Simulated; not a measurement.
**Hg3Pd: energies, forces and stress near the listed structure**

How do energy, forces, pressure and gap of Hg3Pd change under further strains and shifts, swapped elements, distortions that keep the symmetry, other functionals? Each case is one self-consistent run.

Program: an electronic-structure code. Level of theory: DFT PBEsol, scalar-relativistic, plane waves, PAW. These are calculated values, not measurements.

**1. Starting point**

It takes space group Pm-3m (No. 221, cubic). Conventional cell: a = 4.365 Å, b = 4.365 Å, c = 4.365 Å, α = 90.00°, β = 90.00°, γ = 90.00°. Around Hg (site symmetry 4/mmm) lie 8 Hg at 3.09 Å and 4 Pd at 3.09 Å. Around Pd (site symmetry m-3m) lie 12 Hg at 3.09 Å.

Coordinates:

```cif
data_structure
_symmetry_space_group_name_H-M 'P 1'
_symmetry_Int_Tables_number 1
_cell_length_a 4.3650
_cell_length_b 4.3650
_cell_length_c 4.3650
_cell_angle_alpha 90.000
_cell_angle_beta 90.000
_cell_angle_gamma 90.000
_cell_volume 83.16
loop_
_atom_site_label
_atom_site_type_symbol
_atom_site_fract_x
_atom_site_fract_y
_atom_site_fract_z
_atom_site_occupancy
Hg1 Hg 0.50000 0.00000 0.50000 1
Hg2 Hg 0.00000 0.50000 0.50000 1
Hg3 Hg 0.50000 0.50000 0.00000 1
Pd1 Pd 0.00000 0.00000 0.00000 1
```

The structure comes from the Materials Project (structure only).

**2. Another functional, on a distorted cell: LDA**

The change: strain xx, yy, zz, yz, xz, xy = +0.4, +0.4, +0.4, +0.0, +0.0, +0.0 %.

input.yaml

```yaml
crystal:
  lattice:
    - [4.3838502335, 0.0, 0.0]
    - [0.0, 4.3838502335, 0.0]
    - [0.0, 0.0, 4.3838502335]
  atoms:
    - { symbol: Hg, position: [0.5, 0.0, 0.5] }
    - { symbol: Hg, position: [0.0, 0.5, 0.5] }
    - { symbol: Hg, position: [0.5, 0.5, 0.0] }
    - { symbol: Pd, position: [0.0, 0.0, 0.0] }
basis:
  ecutwfc: 420
kpoints:
  mp_grid: { grid: [10, 10, 10] }
hamiltonian:
  xc: lda
scf:
  occupations: { method: gaussian, width: 0.1 }
output:
  forces: true
  stress: true
  eigenvalues: true
  populations: true
```

Log, shortened:

```text
Warning: RAYON_NUM_THREADS=1 ignored (pool sized by the plan → 1); use --threads N
[...]
Pseudopotentials: kind: paw
Pseudopotential: Hg, paw, valence charge 20, recommended cutoff 420 eV (normal), Hg.paw
Pseudopotential: Pd, paw, valence charge 18, recommended cutoff 420 eV (normal), Pd.paw
Functional definition: SPW92
[...]
Crystal: 4 atoms, lattice volume = 84.249 Å³
Basis set: ecut = 420 eV, 1647 PW (Γ)
Bands: 47, of which v1, the nominal top of the filled ones, is band 39 counted from 1 (38 counted from 0)
Symmetry: 48 space group operations
Space group: Pm-3m (ITA 221), of the structure as read, at distance tolerance 4.4e-5 Å
k-points: 56 of 1000
[...]
SCF iter   1: F=—  HF=-47411.656512 eV  |F-HF|=—  |Δ(HF+E_count)|=         —  Δρ=1.30e-2  dr2=2.16e-1  ethr=1.77e-3  ⟨swp⟩=6.3  Hψ=9309  notcnv=0  defer=28
[...]
SCF iter   7: F=-47411.621302 eV  HF=-47411.621302 eV  |F-HF|=3.09e-8  |Δ(HF+E_count)|=   1.68e-7  Δρ=8.55e-6  dr2=6.15e-8  ethr=1.28e-10  ⟨swp⟩=9.2  Hψ=11246  notcnv=0
[...]
SCF converged after 7 iterations
Free energy (F): -47411.621302 eV
[...]
E sigma→0 (E₀):  -47411.615362 eV
Entropy (-TS):   -0.011880 eV (-2.970 meV/atom)
Fermi energy:    15.690368 eV
[...]
--- Forces (eV/Å), atoms counted from 1 ---
  atom   1  Hg     0.00000000    -0.00000000    -0.00000000
  atom   2  Hg     0.00000000     0.00000000     0.00000000
  atom   3  Hg     0.00000000     0.00000000     0.00000000
  atom   4  Pd    -0.00000000    -0.00000000     0.00000000
[...]
--- Stress (GPa, compression-positive) ---
      -10.689350      -0.000000       0.000000
       -0.000000     -10.689350       0.000000
        0.000000       0.000000     -10.689350
  P = ⅓ Tr σ = -10.6893 GPa (-106.893 kbar)
--- Band table (eV; the first three rows and the last of 56) ---
[...]
--- Löwdin populations: 4 sites ---
  site symbol       q [e]
     0     Hg     19.5882
     1     Hg     19.5882
     2     Hg     19.5882
     3     Pd     17.5900
  spilling = 0.021096 (of n_electrons = 78.000000)
```

It took 14 s on 1 thread of an Arm CPU, shared host; peak memory 0.41 GiB.

By site:

```
atom  Löwdin electrons
 Hg1             19.59
 Hg2             19.59
 Hg3             19.59
 Pd4             17.59
```

The Löwdin counts miss 1.65 of the 78 electrons, which the atomic orbitals do not span, so they are no charges.

**3. A change within a subgroup**

The change: strain xx, yy, zz, yz, xz, xy = +3.6, +6.6, +3.6, +0.0, +0.0, +0.0 %.

input.yaml

```yaml
crystal:
  lattice:
    - [4.523572283, 0.0, 0.0]
    - [0.0, 4.654520783, 0.0]
    - [0.0, 0.0, 4.523572283]
  atoms:
    - { symbol: Hg, position: [0.5, 0.0, 0.5] }
    - { symbol: Hg, position: [0.0, 0.5, 0.5] }
    - { symbol: Hg, position: [0.5, 0.5, 0.0] }
    - { symbol: Pd, position: [0.0, 0.0, 0.0] }
basis:
  ecutwfc: 420
kpoints:
  mp_grid: { grid: [8, 8, 8] }
hamiltonian:
  xc: pbesol
scf:
  occupations: { method: gaussian, width: 0.1 }
output:
  forces: true
  stress: true
  eigenvalues: true
```

Log, shortened:

```text
Warning: RAYON_NUM_THREADS=1 ignored (pool sized by the plan → 1); use --threads N
[...]
[... 3 set-up lines as earlier in the session ...]
Functional definition: PBEsol
[...]
Crystal: 4 atoms, lattice volume = 95.244 Å³
Basis set: ecut = 420 eV, 1863 PW (Γ), exchange–correlation on 64×64×64 points (8 copies of the dense FFT grid, shifted against one another)
Bands: 47, of which v1, the nominal top of the filled ones, is band 39 counted from 1 (38 counted from 0)
Symmetry: 16 space group operations
Space group: P4/mmm (ITA 123), of the structure as read, at distance tolerance 4.6e-5 Å
k-points: 75 of 512
[...]
SCF iter   1: F=—  HF=-47909.957610 eV  |F-HF|=—  |Δ(HF+E_count)|=         —  Δρ=9.02e-3  dr2=1.21e-1  ethr=1.77e-3  ⟨swp⟩=6.4  Hψ=12564  notcnv=0  defer=30
[...]
SCF iter   8: F=-47909.939264 eV  HF=-47909.939264 eV  |F-HF|=4.58e-10  |Δ(HF+E_count)|=   1.02e-8  Δρ=2.59e-6  dr2=6.36e-9  ethr=1.28e-10  ⟨swp⟩=9.0  Hψ=13799  notcnv=0
[...]
SCF converged after 8 iterations
Free energy (F): -47909.939264 eV
[...]
E sigma→0 (E₀):  -47909.933506 eV
Entropy (-TS):   -0.011517 eV (-2.879 meV/atom)
Fermi energy:    13.377256 eV
[...]
--- Forces (eV/Å), atoms counted from 1 ---
  atom   1  Hg     0.00000000    -0.00000000     0.00000000
  atom   2  Hg     0.00000000    -0.00000000    -0.00000000
  atom   3  Hg     0.00000000    -0.00000000     0.00000000
  atom   4  Pd     0.00000000     0.00000000     0.00000000
[...]
--- Stress (GPa, compression-positive) ---
      -10.764292       0.000000       0.000000
        0.000000     -10.773673       0.000000
        0.000000       0.000000     -10.764292
  P = ⅓ Tr σ = -10.7674 GPa (-107.674 kbar)
--- Band table (eV; the first three rows and the last of 75) ---
[...]
```

Run time: 17 s. Hardware: 1 thread of an Arm CPU, shared host; peak memory 0.49 GiB.

**4. Functional and cell changed: PBE**

Against the listed cell: strain xx, yy, zz, yz, xz, xy = +4.3, +4.3, +4.3, +0.0, +0.0, +0.0 %.

Edit input.yaml of step 3 so:

```diff
@@ -2,5 +2,5 @@
   lattice:
-    - [4.523572283, 0.0, 0.0]
-    - [0.0, 4.654520783, 0.0]
-    - [0.0, 0.0, 4.523572283]
+    - [4.5531229945, 0.0, 0.0]
+    - [0.0, 4.5531229945, 0.0]
+    - [0.0, 0.0, 4.5531229945]
   atoms:
@@ -13,5 +13,5 @@
 kpoints:
-  mp_grid: { grid: [8, 8, 8] }
+  mp_grid: { grid: [10, 10, 10] }
 hamiltonian:
-  xc: pbesol
+  xc: pbe
 scf:
```

Log, shortened:

```text
Warning: RAYON_NUM_THREADS=1 ignored (pool sized by the plan → 1); use --threads N
[...]
[... 3 set-up lines as earlier in the session ...]
Functional definition: PBE
[...]
Crystal: 4 atoms, lattice volume = 94.390 Å³
Basis set: ecut = 420 eV, 1839 PW (Γ), exchange–correlation on 64×64×64 points (8 copies of the dense FFT grid, shifted against one another)
Bands: 47, of which v1, the nominal top of the filled ones, is band 39 counted from 1 (38 counted from 0)
[... 1 set-up line as earlier in the session ...]
Space group: Pm-3m (ITA 221), of the structure as read, at distance tolerance 4.6e-5 Å
k-points: 56 of 1000
[...]
SCF iter   1: F=—  HF=-48412.709792 eV  |F-HF|=—  |Δ(HF+E_count)|=         —  Δρ=1.63e-3  dr2=5.45e-3  ethr=1.77e-3  ⟨swp⟩=6.3  Hψ=9352  notcnv=0  defer=24
[...]
SCF iter   7: F=-48412.710569 eV  HF=-48412.710569 eV  |F-HF|=1.80e-8  |Δ(HF+E_count)|=   1.46e-7  Δρ=4.53e-6  dr2=2.92e-8  ethr=1.28e-10  ⟨swp⟩=8.9  Hψ=10489  notcnv=0
[...]
SCF converged after 7 iterations
Free energy (F): -48412.710569 eV
[...]
E sigma→0 (E₀):  -48412.705565 eV
Entropy (-TS):   -0.010008 eV (-2.502 meV/atom)
Fermi energy:    13.757177 eV
[...]
--- Forces (eV/Å), atoms counted from 1 ---
  atom   1  Hg     0.00000000    -0.00000000     0.00000000
  atom   2  Hg     0.00000000    -0.00000000     0.00000000
  atom   3  Hg     0.00000000     0.00000000     0.00000000
  atom   4  Pd    -0.00000000     0.00000000     0.00000000
[...]
--- Stress (GPa, compression-positive) ---
       -5.909426      -0.000000       0.000000
       -0.000000      -5.909426       0.000000
        0.000000       0.000000      -5.909426
  P = ⅓ Tr σ = -5.9094 GPa (-59.094 kbar)
--- Band table (eV; the first three rows and the last of 56) ---
[...]
```

Wall time 12 s (1 thread of an Arm CPU, shared host); peak memory 0.44 GiB.

**5. Substitution of an element, cell strained: Pd → Mo, first probe**

The change: Mo takes all sites of Pd, and lengths are scaled by 1.017 as a first guess of the size; strain xx, yy, zz, yz, xz, xy = -3.2, -3.2, -3.2, +0.0, +0.0, +0.0 %.

input.yaml

```yaml
crystal:
  lattice:
    - [4.2969279246, 0.0, 0.0]
    - [0.0, 4.2969279246, 0.0]
    - [0.0, 0.0, 4.2969279246]
  atoms:
    - { symbol: Hg, position: [0.5, 0.0, 0.5] }
    - { symbol: Hg, position: [0.0, 0.5, 0.5] }
    - { symbol: Hg, position: [0.5, 0.5, 0.0] }
    - { symbol: Mo, position: [0.0, 0.0, 0.0] }
basis:
  ecutwfc: 420
kpoints:
  mp_grid: { grid: [4, 4, 4] }
hamiltonian:
  xc: pbesol
scf:
  occupations: { method: gaussian, width: 0.1 }
output:
  forces: true
  stress: true
  eigenvalues: true
```

Log, shortened:

```text
[...]
SCF converged after 7 iterations
Free energy (F): -45899.698379 eV
[...]
E sigma→0 (E₀):  -45899.690355 eV
Entropy (-TS):   -0.016048 eV (-4.012 meV/atom)
Fermi energy:    17.874345 eV
[...]
--- Forces (eV/Å), atoms counted from 1 ---
  atom   1  Hg     0.00000000    -0.00000000    -0.00000000
  atom   2  Hg     0.00000000    -0.00000000     0.00000000
  atom   3  Hg     0.00000000    -0.00000000     0.00000000
  atom   4  Mo    -0.00000000    -0.00000000     0.00000000
[...]
--- Stress (GPa, compression-positive) ---
       -6.619110       0.000000       0.000000
        0.000000      -6.619110       0.000000
        0.000000       0.000000      -6.619110
  P = ⅓ Tr σ = -6.6191 GPa (-66.191 kbar)
--- Band table (eV; the first three rows and the last of 10) ---
[...]
```

Wall time 2.5 s (1 thread of an Arm CPU, shared host); peak memory 0.32 GiB.

**6. Substitution of an element, cell strained: Pd → Mo**

Edit input.yaml of step 5 so:

```diff
@@ -13,3 +13,3 @@
 kpoints:
-  mp_grid: { grid: [4, 4, 4] }
+  mp_grid: { grid: [10, 10, 10] }
 hamiltonian:
@@ -22 +22,2 @@
   eigenvalues: true
+  populations: true
```

Log, shortened:

```text
Warning: RAYON_NUM_THREADS=1 ignored (pool sized by the plan → 1); use --threads N
[...]
[... 2 set-up lines as earlier in the session ...]
Pseudopotential: Mo, paw, valence charge 14, recommended cutoff 420 eV (normal), Mo.paw
[... 1 set-up line as earlier in the session ...]
[...]
Crystal: 4 atoms, lattice volume = 79.337 Å³
Basis set: ecut = 420 eV, 1551 PW (Γ), exchange–correlation on 60×60×60 points (8 copies of the dense FFT grid, shifted against one another)
Bands: 45, of which v1, the nominal top of the filled ones, is band 37 counted from 1 (36 counted from 0)
[... 1 set-up line as earlier in the session ...]
Space group: Pm-3m (ITA 221), of the structure as read, at distance tolerance 4.3e-5 Å
k-points: 56 of 1000
[...]
SCF converged after 7 iterations
Free energy (F): -45899.738555 eV
[...]
E sigma→0 (E₀):  -45899.729058 eV
Entropy (-TS):   -0.018993 eV (-4.748 meV/atom)
Fermi energy:    17.874454 eV
[...]
--- Forces (eV/Å), atoms counted from 1 ---
  atom   1  Hg     0.00000000    -0.00000000    -0.00000000
  atom   2  Hg     0.00000000     0.00000000     0.00000000
  atom   3  Hg     0.00000000     0.00000000     0.00000000
  atom   4  Mo     0.00000000     0.00000000     0.00000000
[...]
--- Stress (GPa, compression-positive) ---
       -6.581586       0.000000       0.000000
       -0.000000      -6.581586      -0.000000
        0.000000       0.000000      -6.581586
  P = ⅓ Tr σ = -6.5816 GPa (-65.816 kbar)
--- Band table (eV; the first three rows and the last of 56) ---
[...]
--- Löwdin populations: 4 sites ---
  site symbol       q [e]
     0     Hg     19.2825
     1     Hg     19.2825
     2     Hg     19.2825
     3     Mo     14.8704
  spilling = 0.017326 (of n_electrons = 74.000000)
```

Wall time 13 s (1 thread of an Arm CPU, shared host); peak memory 0.41 GiB.

Site by site:

```
atom  Löwdin electrons
 Hg1             19.28
 Hg2             19.28
 Hg3             19.28
 Mo4             14.87
```

The Löwdin counts miss 1.28 of the 74 electrons, which the atomic orbitals do not span, so they are no charges.

**7. A distortion that keeps the symmetry**

The change: strain xx, yy, zz, yz, xz, xy = +2.2, +2.2, +2.2, +0.0, +0.0, +0.0 %.

input.yaml

```yaml
crystal:
  lattice:
    - [4.458883724, 0.0, 0.0]
    - [0.0, 4.458883724, 0.0]
    - [0.0, 0.0, 4.458883724]
  atoms:
    - { symbol: Hg, position: [0.5, 0.0, 0.5] }
    - { symbol: Hg, position: [0.0, 0.5, 0.5] }
    - { symbol: Hg, position: [0.5, 0.5, 0.0] }
    - { symbol: Pd, position: [0.0, 0.0, 0.0] }
basis:
  ecutwfc: 420
kpoints:
  mp_grid: { grid: [10, 10, 10] }
hamiltonian:
  xc: pbesol
scf:
  occupations: { method: gaussian, width: 0.1 }
output:
  forces: true
  stress: true
  eigenvalues: true
```

Log, shortened:

```text
Warning: RAYON_NUM_THREADS=1 ignored (pool sized by the plan → 1); use --threads N
[...]
[... 4 set-up lines as earlier in the session ...]
[...]
Crystal: 4 atoms, lattice volume = 88.650 Å³
Basis set: ecut = 420 eV, 1743 PW (Γ), exchange–correlation on 60×60×60 points (8 copies of the dense FFT grid, shifted against one another)
Bands: 47, of which v1, the nominal top of the filled ones, is band 39 counted from 1 (38 counted from 0)
[... 1 set-up line as earlier in the session ...]
Space group: Pm-3m (ITA 221), of the structure as read, at distance tolerance 4.5e-5 Å
k-points: 56 of 1000
[...]
SCF iter   1: F=—  HF=-47910.379776 eV  |F-HF|=—  |Δ(HF+E_count)|=         —  Δρ=1.02e-2  dr2=1.52e-1  ethr=1.77e-3  ⟨swp⟩=6.3  Hψ=9290  notcnv=0  defer=28
[...]
SCF iter   7: F=-47910.356486 eV  HF=-47910.356486 eV  |F-HF|=1.22e-9  |Δ(HF+E_count)|=   7.26e-8  Δρ=5.63e-6  dr2=3.15e-8  ethr=1.28e-10  ⟨swp⟩=9.2  Hψ=11024  notcnv=0
[...]
SCF converged after 7 iterations
Free energy (F): -47910.356486 eV
[...]
E sigma→0 (E₀):  -47910.350291 eV
Entropy (-TS):   -0.012391 eV (-3.098 meV/atom)
Fermi energy:    14.822080 eV
[...]
--- Forces (eV/Å), atoms counted from 1 ---
  atom   1  Hg    -0.00000000    -0.00000000    -0.00000000
  atom   2  Hg     0.00000000     0.00000000    -0.00000000
  atom   3  Hg    -0.00000000    -0.00000000     0.00000000
  atom   4  Pd     0.00000000     0.00000000     0.00000000
[...]
--- Stress (GPa, compression-positive) ---
       -9.451027      -0.000000       0.000000
       -0.000000      -9.451027       0.000000
        0.000000       0.000000      -9.451027
  P = ⅓ Tr σ = -9.4510 GPa (-94.510 kbar)
--- Band table (eV; the first three rows and the last of 56) ---
[...]
```

Wall time 11 s (1 thread of an Arm CPU, shared host); peak memory 0.43 GiB.

**8. All points side by side**

```
step                                                case  energy (meV/atom)  pressure (GPa)  largest force (eV/Å)  gap on the mesh (eV)
   2        another functional, on a distorted cell: LDA                n/a           -10.7                  0.00                  0.00
   3                          a change within a subgroup               +0.0           -10.8                  0.00                  0.00
   4                    functional and cell changed: PBE                n/a            -5.9                  0.00                  0.00
   6  substitution of an element, cell strained: Pd → Mo                n/a            -6.6                  0.00                  0.00
   7                a distortion that keeps the symmetry            -104.2*            -9.5                  0.00                  0.00
```

Energies are counted from step 3, with the smearing taken to zero; a star marks another k mesh, which can shift energies by itself, so starred rows don't rank against the others. Other atoms or functionals have another zero of energy (n/a). A gap of 0.00 means none on the mesh at this level.

In words: The distorted cells of the listed formula and level show no gap on the mesh. The runs treat Hg without spin-orbit coupling.
